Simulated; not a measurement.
# YBe: what a guessed cell relaxes into, part 2 of 2

Aim: relax a trial structure of YBe and see where it ends.

DFT PBE, scalar-relativistic, plane waves, PAW. The steps go on from the part before.

## (4) Final relaxation

The end of the coarse run is made exact in the group found at a tolerance of 0.06 Å and reduced to its primitive cell.

File input.yaml:

```yaml
crystal:
  lattice:
    - [4.7518815141, 0.0, 0.0]
    - [-2.375940757, 4.115250107, 0.0]
    - [0.0, 0.0, 5.6753557849]
  atoms:
    - { symbol: "Y", position: [0.3333333333, 0.6666666667, 0.25] }
    - { symbol: "Y", position: [0.6666666667, 0.3333333333, 0.75] }
    - { symbol: Be, position: [0.3333333333, 0.6666666667, 0.75] }
    - { symbol: Be, position: [0.6666666667, 0.3333333333, 0.25] }
basis:
  ecutwfc: 420
kpoints:
  mp_grid: { grid: [12, 12, 8] }
hamiltonian:
  xc: pbe
scf:
  occupations: { method: gaussian, width: 0.1 }
output:
  forces: true
  stress: true
  eigenvalues: true
  write_density: true
  write_potential: true
  elf: true
  volumetric_format: npy
relax:
  adjacent_minimum: "off"
  f_tol: 0.01
  max_steps: 80
  cell: { stress_tol: 0.05 }
```

Command:

```console
$ dft run input.yaml --threads 1 --pin off --max-ram 2560MiB --backend cpu --events-out ev --progress --plain --runs-dir out
```

The log of the run, cut to the lines that bear on the results:

```text
Warning: RAYON_NUM_THREADS=1 ignored (pool sized by the plan → 1); use --threads N
[...]
Pseudopotentials: kind: paw
Pseudopotential: Y, paw, valence charge 11, recommended cutoff 420 eV (normal), Y.paw
Pseudopotential: Be, paw, valence charge 2, recommended cutoff 420 eV (normal), Be.paw
Functional definition: PBE
[...]
Crystal: 4 atoms, lattice volume = 110.983 Å³
Basis set: ecut = 420 eV, 2173 PW (Γ), exchange–correlation on 64×64×80 points (8 copies of the dense FFT grid, shifted against one another)
Bands: 17, of which v1, the nominal top of the filled ones, is band 13 counted from 1 (12 counted from 0)
Symmetry: 24 space group operations
Space group: P63/mmc (ITA 194), of the structure as read, at distance tolerance 4.8e-5 Å
k-points: 95 of 1152
[...]
SCF iter   1: F=—  HF=-7879.184942 eV  |F-HF|=—  |Δ(HF+E_count)|=         —  Δρ=4.22e-3  dr2=2.80e-2  ethr=1.77e-3  ⟨swp⟩=5.6  Hψ=8196  notcnv=0
[...]
        0.000000       0.000000      -0.016215
  P = ⅓ Tr σ = -0.0139 GPa (-0.139 kbar)
--- Band table (eV; the first three rows and the last of 95) ---
  k-point 0: bands = ["-37.2005", "-37.1813", "-17.2531", "-17.2129", "-17.2129", "-17.1487", "-17.1487", "-17.0812", "0.3656", "2.7103", "5.1897", "5.4320", "5.4320", "5.4727", "5.4727", "6.9761", "6.9761"]
[...]
--- Relaxed structure (3 steps of the walk, 3 accepted, 1 SCFs on fresh bases) ---
  F+E_penalty+E_count = -7879.17946433 eV   max|allowed force component| = 3.701e-17 eV/Å   (the final SCF, on the basis selected at the relaxed cell)
  cell:  # Å, volume = 111.1902 Å³
    - [4.765422843075251, -2.8949867971986927e-11, 0.0]
    - [-2.382711421512554, 4.126977241892307, 0.0]
    - [0.0, 0.0, 5.653705450646965]
  atoms:
    - { symbol: Y, position: [0.33333333333333326, 0.6666666666666667, 0.25] }
    - { symbol: Y, position: [0.6666666666666665, 0.3333333333333334, 0.75] }
    - { symbol: Be, position: [0.33333333333333326, 0.6666666666666667, 0.75] }
    - { symbol: Be, position: [0.6666666666666665, 0.3333333333333334, 0.25] }
```

Wall time 100 s (1 thread of Intel Xeon at 2.50GHz (Skylake/Cascade Lake), shared host); peak memory 0.49 GiB.

Step by step:

```
step  E - E(step 1) (eV/cell)  largest force component (eV/Å)  pressure (GPa)  volume (Å³)
   1                   0.0000                          0.0000            0.00       110.98
   2                  -0.0004                          0.0000            0.12       110.91
   3                  -0.0008                          0.0000           -0.01       111.19
   4                  -0.0008                          0.0000           -0.01       111.19
```

Step 1 is the start. Step 4 repeats the geometry before it on a plane-wave basis chosen anew for that cell, so its energy need not be comparable with the rows above.

|  | before | after | change |
| --- | --- | --- | --- |
| a (Å) | 4.752 | 4.765 | +0.3 % |
| b (Å) | 4.752 | 4.765 | +0.3 % |
| c (Å) | 5.675 | 5.654 | -0.4 % |
| volume (Å³/atom) | 27.75 | 27.80 | +0.2 % |
| shortest distance (Å) | 2.744 | 2.751 | +0.3 % |
| space group (0.01 Å) | P6_3/mmc | P6_3/mmc | same |

Forces and stress were held to the start's 24 operations: a distortion of lower symmetry was not tested.

Density in a lattice plane of the grid's cell (edges 4.77 and 5.65 Å, at 0.333 of the third edge), which holds Y and Be.

Ten even steps from ' ' (0.06 e/Å³) to '@' (3.63 e/Å³):
```
                                        
                      ..::::::..        
                    ..--**####++::..    
                    ::**@@@@@@%%++::    
                  ..--##@@@@@@@@**::    
                    ::**@@@@@@%%++::    
                    ..--**####++::..    
                      ..::::::::..      
                                        
                                        
                                        
                                        
                                        
                                        
                                        
                                        
                                        
                                        
                                        
                                        
```
Columns run along the first of these edges and rows up along the second, over one cell in 20 and 20 even steps from the bottom left corner. Atoms in the plane (fractional): Y at (0.67, 0.75), Be at (0.67, 0.25).

ELF in the same plane.

Values, 12 rows by 10 columns:
```
0.33 0.57 0.59 0.44 0.15 0.15 0.47 0.54 0.25 0.11
0.25 0.65 0.70 0.43 0.11 0.65 0.85 0.83 0.78 0.18
0.21 0.67 0.71 0.41 0.14 0.81 0.69 0.51 0.85 0.31
0.25 0.65 0.69 0.43 0.11 0.64 0.84 0.82 0.78 0.18
0.33 0.57 0.60 0.44 0.14 0.13 0.48 0.56 0.23 0.10
0.37 0.34 0.33 0.36 0.37 0.31 0.24 0.23 0.28 0.36
0.33 0.12 0.09 0.23 0.58 0.76 0.73 0.72 0.76 0.67
0.25 0.06 0.05 0.14 0.60 0.76 0.34 0.22 0.67 0.71
0.22 0.06 0.06 0.12 0.58 0.66 0.03 0.00 0.41 0.69
0.25 0.06 0.05 0.14 0.60 0.76 0.33 0.19 0.67 0.71
0.33 0.12 0.10 0.23 0.57 0.75 0.72 0.71 0.75 0.66
0.37 0.34 0.33 0.36 0.38 0.29 0.22 0.21 0.26 0.36
```
Columns run along the first of these edges and rows up along the second, over one cell in 10 and 12 even steps from the bottom left corner. Atoms in the plane (fractional): Y at (0.67, 0.75), Be at (0.67, 0.25).

Both are smooth fields of the valence electrons: close to the nuclei they are not physical.

Outside the cores ELF peaks at 0.79 beside Be, off the lines to its neighbours, 1.1 Å from Be.

## (5) Summary of results

What follows sums up all 2 parts. Changes of volume or cell count from the first structure of part 1.

| quantity | value |
| --- | --- |
| symmetry at the end (tolerance 0.05 Å) | space group P6_3/mmc (No. 194) |
| conventional cell | a = 4.765 Å, b = 4.765 Å, c = 5.654 Å, α = 90.00°, β = 90.00°, γ = 120.00° |
| volume | 27.80 Å³/atom |
| energy over the elements | +0.93 eV/atom |
| gap on the mesh | none (metal) |

The symmetry goes from space group P6_3mc (No. 186) to space group P6_3/mmc (No. 194), and the volume per atom grows by 51.3 % from the first guess. The formation energy is positive, so the separate elements lie lower. No finished test with a distortion of lower symmetry is shown, so the end may be a saddle point.
